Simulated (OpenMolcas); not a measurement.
# Mn²⁺ among point charges: CASSCF and CASPT2 levels and susceptibility, part 2 of 2

How does a field of 6 point charges split the states of Mn²⁺, and what χT follows?

OpenMolcas 26.06; ANO-RCC-VDZP, DKH2, active space 5 electrons in 5 orbitals (3d), orbitals: per spin and parity. Surroundings: 6 point charges of -0.5 e arranged as an octahedron (Oh), 1.65 Å from the ion. The steps go on from the part before.

## (7) CASPT2: IPEA 0.25, imaginary shift 0.1 (closed shells correlated: 3s 3p)

Input file a.inp:

```
>>> COPY JOB001 $Project.JobIph
&CASPT2
Multistate=1 1
Frozen=2 3
IPEA=0.25
Imaginary=0.1
MaxIter=60
WThr=0.0 0.3 0.05
PrWF=0.5
NoMix
>>> COPY JOB002 $Project.JobIph
&CASPT2
Multistate=24 1 2 3 4 5 6 7 8 9 10 11 12 13 14 15 16 17 18 19 20 21 22
23 24
NoMult
Frozen=2 3
IPEA=0.25
Imaginary=0.1
MaxIter=60
WThr=0.0 0.3 0.05
PrWF=0.5
NoMix
>>> COPY JOB003 $Project.JobIph
&CASPT2
Multistate=75 1 2 3 4 5 6 7 8 9 10 11 12 13 14 15 16 17 18 19 20 21 22
23 24 25 26 27 28 29 30 31 32 33 34 35 36 37 38 39 40 41 42 43 44 45 46
47 48 49 50 51 52 53 54 55 56 57 58 59 60 61 62 63 64 65 66 67 68 69 70
71 72 73 74 75
NoMult
Frozen=2 3
IPEA=0.25
Imaginary=0.1
MaxIter=60
WThr=0.0 0.3 0.05
PrWF=0.5
NoMix
```

Log:

```text
Orbital specifications:
      -----------------------

      Symmetry species                           1   2
                                                ag  au
      Frozen orbitals                            2   3
      Inactive orbitals                          1   3
      Active orbitals                            5   0
      Secondary orbitals                         7  13
      Deleted orbitals                           0   0
      Number of basis functions                 15  19
Type of calculation                        SS-CASPT2
      Fock operator                              state-specific
      IPEA shift                                 0.25
      Real shift                                 0.00
      Imaginary shift                            0.10
      The input orbitals will be transformed to quasi-canonical
Reference energy:       -1158.5327221660
      E2 (Non-variational):      -0.3078589224
      Shift correction:          -0.0001333219
      E2 (Variational):          -0.3079922443
      Total energy:           -1158.8407144102
      Residual norm:              0.0000001918
      Reference weight:           0.94702
      Contributions to the CASPT2 correlation energy
      Active & Virtual Only:         -0.0679970474
      One Inactive Excited:          -0.1515052313
      Two Inactive Excited:          -0.0883566437
::    CASPT2 Root  1     Total energy:  -1158.84071441
Orbital specifications:
      -----------------------

      Symmetry species                           1   2
                                                ag  au
      Frozen orbitals                            2   3
      Inactive orbitals                          1   3
      Active orbitals                            5   0
      Secondary orbitals                         7  13
      Deleted orbitals                           0   0
      Number of basis functions                 15  19
Type of calculation                        SS-CASPT2
      Fock operator                              state-specific
      IPEA shift                                 0.25
      Real shift                                 0.00
      Imaginary shift                            0.10
      The input orbitals will be transformed to quasi-canonical
Reference energy:       -1158.3957218229
      E2 (Non-variational):      -0.3206828282
      Shift correction:          -0.0001508201
      E2 (Variational):          -0.3208336484
      Total energy:           -1158.7165554712
      Residual norm:              0.0000003702
      Reference weight:           0.94426
      Contributions to the CASPT2 correlation energy
      Active & Virtual Only:         -0.0744778770
      One Inactive Excited:          -0.1555937800
      Two Inactive Excited:          -0.0906111713
Reference energy:       -1158.3957218229
      E2 (Non-variational):      -0.3216649274
      Shift correction:          -0.0001520316
      E2 (Variational):          -0.3218169590
      Total energy:           -1158.7175387819
      Residual norm:              0.0000004223
      Reference weight:           0.94377
      Contributions to the CASPT2 correlation energy
      Active & Virtual Only:         -0.0749724426
      One Inactive Excited:          -0.1559204036
      Two Inactive Excited:          -0.0907720812
::    CASPT2 Root  1     Total energy:  -1158.71655547
::    CASPT2 Root  2     Total energy:  -1158.71753878
::    CASPT2 Root  3     Total energy:  -1158.71708761
::    CASPT2 Root  4     Total energy:  -1158.71233119
::    CASPT2 Root  5     Total energy:  -1158.71237779
::    CASPT2 Root  6     Total energy:  -1158.71223772
::    CASPT2 Root  7     Total energy:  -1158.71025648
::    CASPT2 Root  8     Total energy:  -1158.71028327
::    CASPT2 Root  9     Total energy:  -1158.70879344
::    CASPT2 Root 10     Total energy:  -1158.68294269
::    CASPT2 Root 11     Total energy:  -1158.68293506
::    CASPT2 Root 12     Total energy:  -1158.68290187
::    CASPT2 Root 13     Total energy:  -1158.68748502
::    CASPT2 Root 14     Total energy:  -1158.68737272
::    CASPT2 Root 15     Total energy:  -1158.68741000
::    CASPT2 Root 16     Total energy:  -1158.68345800
::    CASPT2 Root 17     Total energy:  -1158.68341117
::    CASPT2 Root 18     Total energy:  -1158.62900267
::    CASPT2 Root 19     Total energy:  -1158.62898947
::    CASPT2 Root 20     Total energy:  -1158.62914552
::    CASPT2 Root 21     Total energy:  -1158.62401133
::    CASPT2 Root 22     Total energy:  -1158.62102481
::    CASPT2 Root 23     Total energy:  -1158.62072209
::    CASPT2 Root 24     Total energy:  -1158.62070268
Orbital specifications:
      -----------------------

      Symmetry species                           1   2
                                                ag  au
      Frozen orbitals                            2   3
      Inactive orbitals                          1   3
      Active orbitals                            5   0
      Secondary orbitals                         7  13
      Deleted orbitals                           0   0
      Number of basis functions                 15  19
Type of calculation                        SS-CASPT2
      Fock operator                              state-specific
      IPEA shift                                 0.25
      Real shift                                 0.00
      Imaginary shift                            0.10
      The input orbitals will be transformed to quasi-canonical
Reference energy:       -1158.3371377434
      E2 (Non-variational):      -0.3224632056
      Shift correction:          -0.0001533988
      E2 (Variational):          -0.3226166045
      Total energy:           -1158.6597543479
      Residual norm:              0.0000006208
      Reference weight:           0.94368
      Contributions to the CASPT2 correlation energy
      Active & Virtual Only:         -0.0739707287
      One Inactive Excited:          -0.1626009706
      Two Inactive Excited:          -0.0858915064
Reference energy:       -1158.3371377434
      E2 (Non-variational):      -0.3223790321
      Shift correction:          -0.0001532039
      E2 (Variational):          -0.3225322360
      Total energy:           -1158.6596699794
      Residual norm:              0.0000006159
      Reference weight:           0.94372
      Contributions to the CASPT2 correlation energy
      Active & Virtual Only:         -0.0739218566
      One Inactive Excited:          -0.1625744182
      Two Inactive Excited:          -0.0858827573
::    CASPT2 Root  1     Total energy:  -1158.65975435
::    CASPT2 Root  2     Total energy:  -1158.65966998
::    CASPT2 Root  3     Total energy:  -1158.65959241
::    CASPT2 Root  4     Total energy:  -1158.65765624
::    CASPT2 Root  5     Total energy:  -1158.65500502
::    CASPT2 Root  6     Total energy:  -1158.65500383
::    CASPT2 Root  7     Total energy:  -1158.65441603
::    CASPT2 Root  8     Total energy:  -1158.65578905
::    CASPT2 Root  9     Total energy:  -1158.65577186
::    CASPT2 Root 10     Total energy:  -1158.65577043
::    CASPT2 Root 11     Total energy:  -1158.65209913
::    CASPT2 Root 12     Total energy:  -1158.65211770
::    CASPT2 Root 13     Total energy:  -1158.64900129
::    CASPT2 Root 14     Total energy:  -1158.64769114
::    CASPT2 Root 15     Total energy:  -1158.64745229
::    CASPT2 Root 16     Total energy:  -1158.64746433
::    CASPT2 Root 17     Total energy:  -1158.64283883
::    CASPT2 Root 18     Total energy:  -1158.64278868
::    CASPT2 Root 19     Total energy:  -1158.63566455
::    CASPT2 Root 20     Total energy:  -1158.63566107
::    CASPT2 Root 21     Total energy:  -1158.63549708
::    CASPT2 Root 22     Total energy:  -1158.62502341
::    CASPT2 Root 23     Total energy:  -1158.62617588
::    CASPT2 Root 24     Total energy:  -1158.62617645
::    CASPT2 Root 25     Total energy:  -1158.62608330
::    CASPT2 Root 26     Total energy:  -1158.61615865
::    CASPT2 Root 27     Total energy:  -1158.61615847
::    CASPT2 Root 28     Total energy:  -1158.61621005
::    CASPT2 Root 29     Total energy:  -1158.61251081
::    CASPT2 Root 30     Total energy:  -1158.61261369
```

This run took 5.6 s in all on 1 thread of Arm Neoverse V2, shared host.

SS-CASPT2: lowest energy less the reference's lowest, -0.3080 hartree; reference weights 0.933 to 0.947.

States without spin-orbit coupling:

```tsv
state	degeneracy	E (cm-1)	free-ion L (%)
6A1	1	0	S (100)
4T1	3	27139	G (80)
4T2	3	28180	G (99)
4E	2	28629	G (100)
4A1	1	28953	G (100)
4T2	3	33644	D (97)
4E	2	34519	D (100)
4T1	3	34630	P (80)
2T2	3	39734	I (77)
2A2	1	40177	I (86)
2T2	3	40589	I (92)
2T1	3	40802	I (90)
2E	2	41394	I (98)
2A1	1	42076	I (100)
2T2	3	42398	D (55)
2E	2	43434	D (84)
2T1	3	45016	F (83)
4T1	3	46456	F (99)
2T2	3	47092	F (42)
2A2	1	47339	F (86)
4A2	1	47561	F (100)
4T2	3	48262	F (96)
2T1	3	49281	H (86)
2E	2	50074	H (53)
```

With spin-orbit coupling:

```json
{"E (cm-1)": "0", "Degeneracy": "6", "Label": "", "2S+1": "6", "g": ""}
{"E (cm-1)": "27100", "Degeneracy": "2", "Label": "Γ7", "2S+1": "4", "g": "2.32 2.32 2.32"}
{"E (cm-1)": "27110", "Degeneracy": "4", "Label": "Γ8", "2S+1": "4", "g": ""}
{"E (cm-1)": "27140", "Degeneracy": "4", "Label": "Γ8", "2S+1": "4", "g": ""}
{"E (cm-1)": "27170", "Degeneracy": "2", "Label": "Γ6", "2S+1": "4", "g": "2.91 2.91 2.91"}
{"E (cm-1)": "28110", "Degeneracy": "2", "Label": "Γ7", "2S+1": "4", "g": "1.71 1.71 1.71"}
{"E (cm-1)": "28160", "Degeneracy": "4", "Label": "Γ8", "2S+1": "4", "g": ""}
{"E (cm-1)": "28210", "Degeneracy": "2", "Label": "Γ6", "2S+1": "4", "g": "3.87 3.87 3.87"}
{"E (cm-1)": "28220", "Degeneracy": "4", "Label": "Γ8", "2S+1": "4", "g": ""}
{"E (cm-1)": "28620", "Degeneracy": "2", "Label": "Γ7", "2S+1": "4", "g": "2.11 2.11 2.11"}
{"E (cm-1)": "28630", "Degeneracy": "4", "Label": "Γ8", "2S+1": "4", "g": ""}
{"E (cm-1)": "28630", "Degeneracy": "2", "Label": "Γ6", "2S+1": "4", "g": "1.76 1.76 1.76"}
{"E (cm-1)": "28950", "Degeneracy": "4", "Label": "Γ8", "2S+1": "4", "g": ""}
{"E (cm-1)": "33410", "Degeneracy": "4", "Label": "Γ8", "2S+1": "4", "g": ""}
{"E (cm-1)": "33540", "Degeneracy": "2", "Label": "Γ6", "2S+1": "4", "g": "1.46 1.46 1.46"}
{"E (cm-1)": "33620", "Degeneracy": "4", "Label": "Γ8", "2S+1": "4", "g": ""}
{"E (cm-1)": "33750", "Degeneracy": "2", "Label": "Γ7", "2S+1": "4", "g": "3.25 3.25 3.25"}
{"E (cm-1)": "34180", "Degeneracy": "2", "Label": "Γ7", "2S+1": "4", "g": "1.33 1.33 1.33"}
{"E (cm-1)": "34290", "Degeneracy": "4", "Label": "Γ8", "2S+1": "4", "g": ""}
{"E (cm-1)": "34430", "Degeneracy": "2", "Label": "Γ6", "2S+1": "4", "g": "0.84 0.84 0.84"}
{"E (cm-1)": "34770", "Degeneracy": "4", "Label": "Γ8", "2S+1": "4", "g": ""}
{"E (cm-1)": "34770", "Degeneracy": "2", "Label": "Γ6", "2S+1": "4", "g": "1.67 1.67 1.67"}
{"E (cm-1)": "34930", "Degeneracy": "4", "Label": "Γ8", "2S+1": "4", "g": ""}
{"E (cm-1)": "34980", "Degeneracy": "2", "Label": "Γ7", "2S+1": "4", "g": "2.54 2.54 2.54"}
```

Powder χT (cm³ K/mol): 4.39 at 2 K, 4.39 at 5 K, 4.39 at 10 K, 4.39 at 20 K, 4.39 at 50 K, 4.39 at 100 K, 4.39 at 150 K, 4.39 at 200 K, 4.39 at 250 K, 4.39 at 300 K.

A ligand-field fit to the states below 45000 cm-1 gives 10Dq = 2583 cm-1, B = 942 cm-1 and C = 3668 cm-1 (C/B = 3.90), with a deviation of 891 cm-1.

## (8) The methods side by side

A. CASSCF
B. SS-CASPT2, IPEA 0.25, imaginary shift 0.1 (closed shells correlated: 3s 3p)

```tsv
method	ground state	first gap with spin-orbit (cm-1)	χT at 300 K
A	6A1	30037.1	4.39
B	6A1	27104.2	4.39
```

## (9) What came out

What follows sums up all 2 parts.

```
                 quantity                                                                        value
                   method  SS-CASPT2, IPEA 0.25, imaginary shift 0.1 (closed shells correlated: 3s 3p)
   spin-free ground state                                              6A1, 1-fold in its orbital part
             lowest level                                                                       6-fold
               next level                                                                 27104.2 cm⁻¹
              χT at 300 K                                                               4.39 cm³ K/mol
effective moment at 300 K                                                                      5.92 μB
```

Cost by method:

```tsv
method	time of its own steps	time with the reference
A. CASSCF	21 s	21 s
B. SS-CASPT2, IPEA 0.25, imaginary shift 0.1, +3s 3p	5.6 s	27 s
```

Times are of one thread on a shared host.

What this shows: The spin-free ground state (6A1) comes to 100 % from free-ion S terms and keeps the highest spin of the shell. χT at 300 K is 4.39, against 4.39 cm³ K/mol for the spin alone, as a half-filled shell (L = 0) has no orbital moment. An active space of the d shell alone favours high spin; real ions in strong fields can be low spin. A ligand-field fit to the states below 45000 cm-1 gives 10Dq = 2583 cm-1, B = 942 cm-1 and C = 3668 cm-1 (C/B = 3.90), with a deviation of 891 cm-1. CASPT2 does not keep the components of a term degenerate, and the means are used. The field of point charges can differ much from that of real complexes. With metal d orbitals alone active, the gaps between spin states are rough; where two lie within a few thousand cm-1, their order is open. Point charges carry no covalency, so the field is a model and not that of real ligands.
